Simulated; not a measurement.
# TiSi2: response to strain

TiSi2 is deformed so: equal xy, yz and zx engineering shear strains of +3 %. What stress and forces result, by LAPW, PAW and all-electron datasets made for the crystal?

Computed with an electronic-structure code (DFT PBEsol, scalar-relativistic, unless a step's input says otherwise).

**1. The system as given**

Symmetry: Fddd, No. 70, orthorhombic system. The conventional cell has a = 4.773 Å, b = 8.236 Å, c = 8.523 Å, α = 90.00°, β = 90.00°, γ = 90.00°. Around Ti (site symmetry 222) lie 10 Si at 2.54 to 2.75 Å. Si (site symmetry 2) is surrounded by 5 Ti at 2.54 to 2.75 Å and 5 Si at 2.54 to 2.75 Å.

As a file:

```
Ti Si
1.0
     0.00000    4.11800    4.26150
     2.38650    0.00000    4.26150
     2.38650    4.11800    0.00000
Ti Si
2 4
Cartesian
  3.5797 6.1770 6.3922
  2.3865 4.1180 4.2615
  1.1932 0.6836 2.1307
  1.1932 3.4344 2.1307
  2.3865 1.3754 4.2615
  2.3865 6.8606 4.2615
```

Atoms are numbered in the order of the input: Ti1, Ti2, Si3, Si4, Si5, Si6.

**2. After the deformation**

Space group Fddd before, P-1 after.

**3. Full-potential LAPW**

input.yaml reads:

```yaml
crystal:
  lattice:
    - [0.1256925, 4.1819225, 4.32327]
    - [2.4504225, 0.09972, 4.2972975]
    - [2.44827, 4.1537975, 0.0975675]
  atoms:
    - { symbol: Ti, position: [0.75, 0.75, 0.75] }
    - { symbol: Ti, position: [0.5, 0.5, 0.5] }
    - { symbol: Si, position: [0.083, 0.417, 0.083] }
    - { symbol: Si, position: [0.417, 0.083, 0.417] }
    - { symbol: Si, position: [0.167, 0.833, 0.167] }
    - { symbol: Si, position: [0.833, 0.167, 0.833] }
kpoints:
  mp_grid: { grid: [8, 8, 8] }
  band_path:
    path:
      - [0.0, 0.0, 0.0]
      - [0.5, 0.5, 0.0]
      - [0.5, 0.0, 0.5]
      - [0.0, 0.0, 0.0]
      - [-0.5, -0.5, -0.5]
      - [0.5, 0.0, 0.0]
      - [0.0, 0.0, 0.0]
      - [0.0, -0.5, 0.0]
      - [0.0, 0.0, -0.5]
    npoints: 5
scf:
  occupations: { method: fermi_dirac, width: 0.08 }
hamiltonian:
  xc: pbesol
  pseudopotentials: { kind: all_electron, lapw: { basis_error: 0.0005 } }
output:
  forces: true
  stress: true
  eigenvalues: true
```

On the command line:

```console
$ dft run input.yaml --threads 2 --pin off --max-ram 8192MiB --backend cpu --events-out ev --progress --plain --runs-dir out
```

Standard output, cut to the lines that bear on the results:

```text
LAPW: plane waves up to 8.414 Å⁻¹, error target 5.0e-4 eV per atom; small_component_spin mean_spin; Si in spheres of 1.136 Å, 12 of its electrons in bands, Dirac shells []; Ti in spheres of 1.363 Å, 12 of its electrons in bands, Dirac shells []
[...]
Pseudopotentials: kind: all_electron
Pseudopotential: Ti, LAPW, valence charge 12, Koelling and Harmon's equation, gaussian nucleus
Pseudopotential: Si, LAPW, valence charge 12, Koelling and Harmon's equation, gaussian nucleus
Functional definition: PBEsol
[...]
Crystal: 6 atoms, lattice volume = 83.705 Å³
Basis set: ecut = 269.7142732015497 eV, 839 PW (Γ), FFT grids on a1−a2, a1−a3, −a1+a2+a3, exchange–correlation at level 2
Bands: 44, of which v1, the nominal top of the filled ones, is band 36 counted from 1 (35 counted from 0)
Symmetry: 2 space group operations
Space group: P-1 (ITA 2), of the structure as read, at distance tolerance 4.4e-5 Å
k-points: 260 of 512
[...]
SCF iter   1: F=—  HF=-77931.444271 eV  |F-HF|=—  |Δ(HF+E_count)|=         —  Δρ=2.81e-2  dr2=8.11e-1  ethr=1.12e-3  ⟨swp⟩=2.0  Hψ=78020  notcnv=0
[...]
the basis was enlarged: its passes take 708.9 KiB over the memory plan, 2 of 2 planned eigensolver slots
[...]
SCF iter   9: F=-77930.943358 eV  HF=-77930.943358 eV  |F-HF|=4.90e-9  |Δ(HF+E_count)|=   3.68e-8  Δρ=1.78e-6  dr2=3.01e-9  ethr=1.06e-10  ⟨swp⟩=2.7  Hψ=32549  notcnv=0
[...]
NSCF: frozen V_eff on 41 k-points
SCF converged after 9 iterations
Free energy (F): -77930.943358 eV
[...]
E sigma→0 (E₀):  -77930.921198 eV
Entropy (-TS):   -0.044320 eV (-7.387 meV/atom)
Fermi energy:    13.952499 eV
[...]
--- Forces (eV/Å), atoms counted from 1 ---
  atom   1  Ti     0.18535694     0.18951477     0.14042229
  atom   2  Ti    -0.18535694    -0.18951477    -0.14042229
  atom   3  Si     0.06504092     0.26251186    -0.03929264
  atom   4  Si     0.09841744    -0.07973975     0.10253153
  atom   5  Si    -0.06504092    -0.26251186     0.03929264
  atom   6  Si    -0.09841744     0.07973975    -0.10253153
[...]
--- Stress (GPa, compression-positive) ---
       -0.594205      -3.856091      -4.633092
       -3.856091      -1.909386      -2.795561
       -4.633092      -2.795561      -1.466796
  P = ⅓ Tr σ = -1.3235 GPa (-13.235 kbar)
--- Band table (eV; the first three rows and the last of 260) ---
[...]
```

Wall time 2.8 min (2 threads of Arm Neoverse V2, shared host); peak memory 1.9 GiB.

Result: pressure -1.32 GPa; no gap; largest force 0.300 eV/Å.

**4. Frozen-core PAW**

input.yaml: that of step 3 with these lines changed.

```diff
@@ -14,14 +14,2 @@
   mp_grid: { grid: [8, 8, 8] }
-  band_path:
-    path:
-      - [0.0, 0.0, 0.0]
-      - [0.5, 0.5, 0.0]
-      - [0.5, 0.0, 0.5]
-      - [0.0, 0.0, 0.0]
-      - [-0.5, -0.5, -0.5]
-      - [0.5, 0.0, 0.0]
-      - [0.0, 0.0, 0.0]
-      - [0.0, -0.5, 0.0]
-      - [0.0, 0.0, -0.5]
-    npoints: 5
 scf:
@@ -30,3 +18,3 @@
   xc: pbesol
-  pseudopotentials: { kind: all_electron, lapw: { basis_error: 0.0005 } }
+  pseudopotentials: { kind: paw }
 output:
@@ -35 +23,2 @@
   eigenvalues: true
+  efg: { contact_densities: true }
```

On the command line:

```console
$ dft run input.yaml --threads 2 --pin off --max-ram 8192MiB --backend cpu --events-out ev --progress --plain --runs-dir out
```

Standard output:

```text
Engine: dft
Pseudopotentials: kind: paw
Pseudopotential: Ti, paw, valence charge 12, recommended cutoff 420 eV (normal)
Pseudopotential: Si, paw, valence charge 4, recommended cutoff 420 eV (normal)
Functional definition: PBEsol
  exchange = pbesol_x
  correlation = pbesol_c
Crystal: 6 atoms, lattice volume = 83.705 Å³
Basis set: ecut = 420 eV, 1621 PW (Γ), exchange–correlation on 90×72×72 points (8 copies of the dense FFT grid, shifted against one another)
Bands: 26, of which v1, the nominal top of the filled ones, is band 20 counted from 1 (19 counted from 0)
Symmetry: 2 space group operations
Space group: P-1 (ITA 2), of the structure as read, at distance tolerance 4.4e-5 Å
k-points: 260 of 512
Non-local potential: Ti, projectors of the file, l = 0: 3, l = 1: 2, l = 2: 3, l = 3: 1
Non-local potential: Si, projectors of the file, l = 0: 2, l = 1: 2, l = 2: 2
PAW form: soft (Blöchl's): semilocal exchange-correlation on the pseudo side does not see the compensation charge
PAW frozen core: Ti, regenerated for the run's functional, and the local potential with it (the file was generated under x = pbe(κ = 0.804, μ = 0.2195149727645171), c = pbe(β = 0.06672455060314922))
PAW frozen core: Si, regenerated for the run's functional, and the local potential with it (the file was generated under x = pbe(κ = 0.804, μ = 0.2195149727645171), c = pbe(β = 0.06672455060314922))
PAW one-centre angular grid: Ti, 590 points (default); XC on 64 Gauss nodes
PAW one-centre angular grid: Si, 110 points (default); XC on 64 Gauss nodes
Initial density: superposition of atomic densities (neutral atoms: chi_scale 0, normalization atom), corrected by the library's trained network
Initial wavefunctions: pseudopotential atomic-orbital guess
Functional: x = pbesol(κ = 0.804, μ = 0.12345679012345678), c = pbesol(β = 0.046)
SCF iter   1: F=—  HF=-7437.717947 eV  |F-HF|=—  |Δ(HF+E_count)|=         —  Δρ=4.05e-3  dr2=1.92e-2  ethr=1.77e-3  ⟨swp⟩=6.2  Hψ=34064  notcnv=0  defer=2
preconditioner: auto → Kerker (q_TF=auto, 2.412 Å⁻¹)  [metal: Δε(μ)=0.001 eV  Ē_g=6.388 eV  σ=0.080 eV  W_gap=0.00  n_scr=16 (ndim 8)  ℏωp=19.9 eV  f_vac=0.000  D(μ)=2.11/eV (n_scr^D=14)]
SCF iter   2: F=—  HF=-7437.714736 eV  |F-HF|=—  |Δ(HF+E_count)|=   3.21e-3  Δρ=2.40e-3  dr2=6.62e-3  ethr=4.80e-5  ⟨swp⟩=1.0  Hψ=8847  notcnv=0
SCF iter   3: F=—  HF=-7437.713154 eV  |F-HF|=—  |Δ(HF+E_count)|=   1.58e-3  Δρ=2.27e-4  dr2=5.22e-5  ethr=1.66e-5  ⟨swp⟩=2.1  Hψ=9596  notcnv=0
SCF iter   4: F=—  HF=-7437.713142 eV  |F-HF|=—  |Δ(HF+E_count)|=   1.18e-5  Δρ=9.13e-5  dr2=7.59e-6  ethr=1.30e-7  ⟨swp⟩=2.2  Hψ=10575  notcnv=0
SCF iter   5: F=—  HF=-7437.713141 eV  |F-HF|=—  |Δ(HF+E_count)|=   1.38e-6  Δρ=2.25e-5  dr2=2.83e-7  ethr=1.90e-8  ⟨swp⟩=2.9  Hψ=12297  notcnv=0
SCF iter   6: F=-7437.713141 eV  HF=-7437.713141 eV  |F-HF|=7.09e-9  |Δ(HF+E_count)|=   2.84e-8  Δρ=3.71e-6  dr2=1.13e-8  ethr=2.50e-10  ⟨swp⟩=5.9  Hψ=27755  notcnv=0
SCF 1 converged in 6 iterations: F = -7437.713141 eV  dr2 = 1.13e-8
SCF converged after 6 iterations
Free energy (F): -7437.713141 eV
Harris-Foulkes:  -7437.713141 eV  (|F-HF|=7.09e-9)
Internal energy: -7437.668802 eV  (E = F + TS)
E sigma→0 (E₀):  -7437.690971 eV
Entropy (-TS):   -0.044339 eV (-7.390 meV/atom)
Fermi energy:    12.597473 eV
--- Per-component energies (eV) ---
  E_band       = -212.699793
  E_kinetic    = 720.053932
  E_local      = -2030.899321  (includes V_loc(G=0)·N_el)
  E_nonlocal   = 119.998636
  E_hartree    = 885.610883
  E_xc         = -420.772978
  E_vxc        = -441.733284  (∫ρ·V_xc dr)
  E_paw        = -4040.672190  (= ΣΔE_a)
  E_vpaw       = -351.338139  (= ΣTr[D̂ρ^β])
  E_aug_tail   = 0.000238  (compensation charges beyond the density's cutoff)
  E_ewald      = -2671.393013
  E_core_change = 0.405011  (= ΣΔE_core)
  E_smearing   = -0.044339  (= −TS)
  E_closure    = -0.000000  (closes the sum)
  Σ components = -7437.713141   (vs F -7437.713141, Δ=0.00e0)
--- Forces (eV/Å), atoms counted from 1 ---
  atom   1  Ti     0.18529130     0.18939364     0.14025050
  atom   2  Ti    -0.18529130    -0.18939364    -0.14025050
  atom   3  Si     0.06533701     0.26292099    -0.03923951
  atom   4  Si     0.09861702    -0.07982762     0.10255980
  atom   5  Si    -0.06533701    -0.26292099     0.03923951
  atom   6  Si    -0.09861702     0.07982762    -0.10255980
  max |Σ_I F_I| component: 0.00e0 eV/Å
--- Stress (GPa, compression-positive) ---
       -0.604465      -3.856302      -4.635033
       -3.856302      -1.916112      -2.796545
       -4.635033      -2.796545      -1.450916
  P = ⅓ Tr σ = -1.3238 GPa (-13.238 kbar)
--- PAW observables at the nuclei: V_zz in 10²¹ V/m², potentials from the cell's mean, atoms counted from 1 ---
  atom   1  Ti V_zz =    +1.810312   η = 0.6171   by run symmetry: allowed
            electrostatic potential = -2531.712232 V   contact ρ = 56635.826339 e/Å³
  atom   2  Ti V_zz =    +1.810312   η = 0.6171   by run symmetry: allowed
            electrostatic potential = -2531.712232 V   contact ρ = 56635.826339 e/Å³
  atom   3  Si V_zz =    -3.831434   η = 0.3399   by run symmetry: allowed
            electrostatic potential = -1364.651203 V   contact ρ = 12763.697457 e/Å³
  atom   4  Si V_zz =    -2.992121   η = 0.2060   by run symmetry: allowed
            electrostatic potential = -1364.581813 V   contact ρ = 12763.492331 e/Å³
  atom   5  Si V_zz =    -3.831434   η = 0.3399   by run symmetry: allowed
            electrostatic potential = -1364.651203 V   contact ρ = 12763.697457 e/Å³
  atom   6  Si V_zz =    -2.992121   η = 0.2060   by run symmetry: allowed
            electrostatic potential = -1364.581813 V   contact ρ = 12763.492331 e/Å³
--- Band table (eV; the first three rows and the last of 260) ---
  k-point 0: bands = ["-43.3850", "-43.3549", "-19.8929", "-19.8706", "-19.7939", "-19.7928", "-19.7596", "-19.7372", "0.0117", "5.7501", "6.8743", "7.2567", "7.7465", "8.6611", "8.8978", "9.9159", "10.2958", "10.7330", "10.9104", "11.1299", "11.6564", "14.6032", "15.6948", "15.8006", "15.9929", "16.0169"]
  k-point 1: bands = ["-43.3840", "-43.3558", "-19.8929", "-19.8694", "-19.7965", "-19.7923", "-19.7595", "-19.7387", "0.1797", "5.5517", "6.2686", "6.9644", "8.0392", "8.9472", "9.0499", "9.9293", "10.2333", "10.6183", "11.1880", "11.4407", "11.6227", "14.4001", "15.5630", "15.7037", "15.8094", "15.8944"]
  k-point 2: bands = ["-43.3814", "-43.3583", "-19.8945", "-19.8646", "-19.8068", "-19.7882", "-19.7595", "-19.7417", "0.6687", "5.0431", "5.2688", "6.7203", "7.8777", "8.8183", "9.6046", "9.7964", "10.8259", "11.1396", "11.4215", "11.5779", "12.1931", "13.9263", "15.2576", "15.3005", "15.5202", "15.5487"]
  k-point 259: bands = ["-43.3794", "-43.3601", "-19.8911", "-19.8628", "-19.8294", "-19.7869", "-19.7598", "-19.7316", "1.8632", "3.0688", "5.0235", "6.9030", "7.6826", "8.0638", "10.0304", "10.1285", "10.4964", "11.4095", "12.6105", "12.6811", "13.4724", "13.8362", "14.4742", "14.6130", "15.2309", "15.3105"]
```

Wall time 18 s (2 threads of Arm Neoverse V2, shared host); peak memory 0.71 GiB.

Result: pressure -1.32 GPa; no gap; largest force 0.300 eV/Å; Vzz Ti1 1.81 (η = 0.62), Si3 -3.83 (η = 0.34), Si4 -2.99 (η = 0.21) (10²¹ V/m²).

(Continued in part 2 of 2.)
